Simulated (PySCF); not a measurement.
**UTPSSh/STO-3G run of GeNH3Cl (SMILES [NH2][GeH][Cl])**

What is the vertical ionisation energy of GeNH3Cl at UTPSSh/STO-3G? Input form: a Python script.

The calculation is run with PySCF 2.14.0.

## Step 1: The structure to begin with

GeNH3Cl has 6 atoms, charge 0, and is taken as a doublet. As SMILES, `[NH2][GeH][Cl]`. The coordinates come from a PBE0-D4/def2-TZVP relaxation. This is one conformer, not always the lowest.

Bond lengths: N1–Ge2 1.836 Å, Ge2–Cl3 2.169 Å, N1–H4 1.011 Å, N1–H5 1.011 Å, Ge2–H6 1.560 Å. Angles: N1–Ge2–Cl3 104.1°, N1–Ge2–H6 106.5°, Cl3–Ge2–H6 107.8°, Ge2–N1–H4 115.7°, Ge2–N1–H5 115.6°, H4–N1–H5 109.9°.

## Step 2: The energy at UTPSSh/STO-3G

input.xyz reads:

```xyz
6

N     -0.446300     0.317900    -0.788300
Ge     0.075400    -0.151000     0.908100
Cl     1.243000    -1.956900     0.623300
H     -0.984500     1.171200    -0.861400
H     -0.888700    -0.414300    -1.327200
H      1.043200     0.969100     1.399300
```

input.py reads:

```python
from pyscf import gto, dft

mol = gto.M(
    atom='input.xyz',
    basis='sto-3g',
    max_memory=1860,
    verbose=3,
    spin=1,
)

mf = dft.UKS(mol)
mf.xc = 'tpssh'
mf.conv_tol = 1e-10
mf.grids.level = 4
mf.kernel()
if not mf.converged:
    mf = mf.newton().run(mf.mo_coeff, mf.mo_occ)

energy = mf.e_tot
print(f'total energy: {energy:.8f} hartree')
```

Started as:

```sh
OMP_NUM_THREADS=1 python input.py
```

The log of the run:

```text
WARN: HOMO -0.387479438149733 >= LUMO -0.387479438149751

converged SCF energy = -2564.11839498092  <S^2> = 0.751902  2S+1 = 2.0019011
total energy: -2564.11839498 hartree
```

Run time: 13 s. Hardware: 1 thread of Arm Neoverse V1, shared host; peak memory 0.28 GiB.

## Step 3: The singlet cation

job.py reads:

```python
from pyscf import gto, dft

molecule = gto.M(
    atom=[
    ('N', (-0.446300, 0.317900, -0.788300)),
    ('Ge', (0.075400, -0.151000, 0.908100)),
    ('Cl', (1.243000, -1.956900, 0.623300)),
    ('H', (-0.984500, 1.171200, -0.861400)),
    ('H', (-0.888700, -0.414300, -1.327200)),
    ('H', (1.043200, 0.969100, 1.399300)),
],
    charge=1,
    max_memory=1860,
    verbose=4,
    basis='sto-3g',
)

myscf = dft.RKS(molecule, xc='tpssh')
myscf.grids.level = 4
myscf.conv_tol = 1e-10
myscf.kernel()
if not myscf.converged:
    myscf = myscf.newton().run(myscf.mo_coeff, myscf.mo_occ)

e_final = myscf.e_tot
print('E = %.10f Eh' % e_final)
```

Started as:

```sh
OMP_NUM_THREADS=1 python job.py
```

The log of the run:

```text
PySCF version 2.14.0

[INPUT] num. atoms = 6
[INPUT] num. electrons = 58
[INPUT] charge = 1
[INPUT] spin (= nelec alpha-beta = 2S) = 0
[INPUT] symmetry False subgroup None
[INPUT] Mole.unit = angstrom
[INPUT] Symbol           X                Y                Z      unit          X                Y                Z       unit  Magmom
[INPUT]  1 N     -0.446300000000   0.317900000000  -0.788300000000 AA   -0.843384769393   0.600743934999  -1.489671103995 Bohr   0.0
[INPUT]  2 Ge     0.075400000000  -0.151000000000   0.908100000000 AA    0.142485349792  -0.285348644809   1.716060293718 Bohr   0.0
[INPUT]  3 Cl     1.243000000000  -1.956900000000   0.623300000000 AA    2.348929572834  -3.698005053161   1.177866293441 Bohr   0.0
[INPUT]  4 H     -0.984500000000   1.171200000000  -0.861400000000 AA   -1.860435369634   2.213247237091  -1.627810083700 Bohr   0.0
[INPUT]  5 H     -0.888700000000  -0.414300000000  -1.327200000000 AA   -1.679399606901  -0.782913533407  -2.508044512523 Bohr   0.0
[INPUT]  6 H      1.043200000000   0.969100000000   1.399300000000 AA    1.971362293146   1.831333587316   2.644293766104 Bohr   0.0

nuclear repulsion = 259.07680044946
number of shells = 19
number of NR pGTOs = 105
number of NR cGTOs = 35
basis = sto-3g
ecp = {}

******** <class 'pyscf.dft.rks.RKS'> ********
method = RKS
initial guess = minao
damping factor = 0
level_shift factor = 0
DIIS = <class 'pyscf.scf.diis.CDIIS'>
diis_start_cycle = 1
diis_space = 8
diis_damp = 0
SCF conv_tol = 1e-10
SCF conv_tol_grad = None
SCF max_cycles = 50
direct_scf = True
direct_scf_tol = 1e-13
XC library pyscf.dft.libxc version 7.0.0
    S. Lehtola, C. Steigemann, M. J.T. Oliveira, and M. A.L. Marques.,  SoftwareX 7, 1–5 (2018)
XC functionals = tpssh
radial grids:
    Treutler-Ahlrichs [JCP 102, 346 (1995); DOI:10.1063/1.469408] (M4) radial grids

becke partition: Becke, JCP 88, 2547 (1988); DOI:10.1063/1.454033
pruning grids: <function nwchem_prune>
grids dens level: 4
symmetrized grids: False
atomic radii adjust function: <function treutler_atomic_radii_adjust>
small_rho_cutoff = 0
Set gradient conv threshold to 1e-05
Initial guess from minao.
tot grids = 133880
init E= -2561.63214034311
  HOMO = -0.499486473853256  LUMO = -0.387479438149748  gap/eV = 3.04787
cycle= 1 E= -2563.84384494251  delta_E= -2.21  |g|= 0.31  |ddm|= 2.92
  HOMO = -0.342042783568973  LUMO = -0.313560012278628  gap/eV = 0.77506
cycle= 2 E= -2563.68244535294  delta_E= 0.161  |g|= 0.745  |ddm|= 2.03
  HOMO = -0.429186699783336  LUMO = -0.337782421828981  gap/eV = 2.48724
cycle= 3 E= -2563.88191676912  delta_E= -0.199  |g|= 0.172  |ddm|= 1.46
  HOMO = -0.451681013392611  LUMO = -0.341223174736041  gap/eV = 3.00571
cycle= 4 E= -2563.88838511979  delta_E= -0.00647  |g|= 0.108  |ddm|= 0.473
  HOMO = -0.448060388403241  LUMO = -0.342400178178412  gap/eV = 2.87516
cycle= 5 E= -2563.89237950791  delta_E= -0.00399  |g|= 0.0583  |ddm|= 0.283
  HOMO = -0.446777092418193  LUMO = -0.34442607012594  gap/eV = 2.78511
cycle= 6 E= -2563.89382122233  delta_E= -0.00144  |g|= 0.0126  |ddm|= 0.111
  HOMO = -0.446792547373191  LUMO = -0.343267820162604  gap/eV = 2.81705
cycle= 7 E= -2563.89389868932  delta_E= -7.75e-05  |g|= 0.00199  |ddm|= 0.0244
  HOMO = -0.446845665807993  LUMO = -0.343357021591812  gap/eV = 2.81607
cycle= 8 E= -2563.89390042264  delta_E= -1.73e-06  |g|= 0.000144  |ddm|= 0.00406
  HOMO = -0.446881732383617  LUMO = -0.343369017854846  gap/eV = 2.81672
cycle= 9 E= -2563.89390043666  delta_E= -1.4e-08  |g|= 1.88e-05  |ddm|= 0.000457
  HOMO = -0.446881567558744  LUMO = -0.343369206777711  gap/eV = 2.81671
cycle= 10 E= -2563.89390043697  delta_E= -3.07e-10  |g|= 4.31e-06  |ddm|= 7.94e-05
  HOMO = -0.446881504450599  LUMO = -0.343369152017621  gap/eV = 2.81671
cycle= 11 E= -2563.89390043698  delta_E= -1.55e-11  |g|= 2.95e-07  |ddm|= 1.66e-05
  HOMO = -0.446881495045682  LUMO = -0.343369128098674  gap/eV = 2.81671
Extra cycle  E= -2563.89390043697  delta_E= 1.55e-11  |g|= 3.96e-07  |ddm|= 2.59e-06
converged SCF energy = -2563.89390043697
E = -2563.8939004370 Eh
```

Run time: 7.5 s. Hardware: 1 thread of Arm Neoverse V1, shared host; peak memory 0.26 GiB.

## Step 4: What came out

Level: UTPSSh/STO-3G.

| quantity | value |
| --- | --- |
| doublet GeNH3Cl: total energy | -2564.11839 Eh |
| doublet GeNH3Cl: dipole moment | 3.65 D |
| doublet GeNH3Cl: HOMO energy (highest over α and β) | -2.77 eV |
| doublet GeNH3Cl: LUMO energy (lowest over α and β) | -0.62 eV |
| doublet GeNH3Cl: ⟨S²⟩ | 0.752 |
| singlet cation: total energy | -2563.89390 Eh |
| singlet cation: HOMO energy | -12.16 eV |
| singlet cation: LUMO energy | -9.34 eV |
| singlet cation: HOMO–LUMO gap | 2.82 eV |
| vertical ionisation energy (to the singlet cation) | 6.109 eV |

**Reading.** Removing an electron at fixed nuclei costs 6.11 eV (141 kcal/mol). Only the singlet of the ionised species was computed; a triplet could lie lower. In a minimal basis such a difference can be off by several eV, whatever the method.
